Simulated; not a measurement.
# TeAs: the effect of functional

TeAs:

```
CELL_PARAMETERS angstrom
0.00000 3.00672 3.00672
3.00672 0.00000 3.00672
3.00672 3.00672 0.00000
ATOMIC_POSITIONS crystal
Te 0.50000 0.50000 0.50000
As 0.00000 0.00000 0.00000
```

The cell comes from a database or a generator and needn't be the stable form of this composition.

The cell isn't the ideal one: volume scaled by 1.04.

Alike in all runs:

- Program: an electronic-structure code
- Task: single point
- Potentials or basis: built-in PAW
- k mesh: 8 × 8 × 8
- Occupations: fermi-dirac, width 0.05 eV
- Spin: no spin polarisation

One run gave: pressure -3.3 GPa. Which functional did it use?
A. LDA
B. PBEsol
C. r2SCAN

C.

```csv
functional,cutoff,pressure (GPa)
LDA,420 eV (not typed: the program's choice for these potentials),-6.0
PBEsol,420 eV (not typed: the program's choice for these potentials),-4.9
r2SCAN,500 eV (not typed: the program's choice for these potentials),-3.3
```

Caveats: the PAW data sets come from PBE, with cores solved anew for the run's functional, which leaves a small shift of forces and pressure.

Wall times with 2 atoms in the input: LDA single point, 1.8 s; PBEsol single point, 1.8 s; r2SCAN single point, 4.3 s. They ran on 2 threads of AMD EPYC 7R43 (Zen 3). Each time covers all that its run computed. The hosts were shared, and the program was a development build.
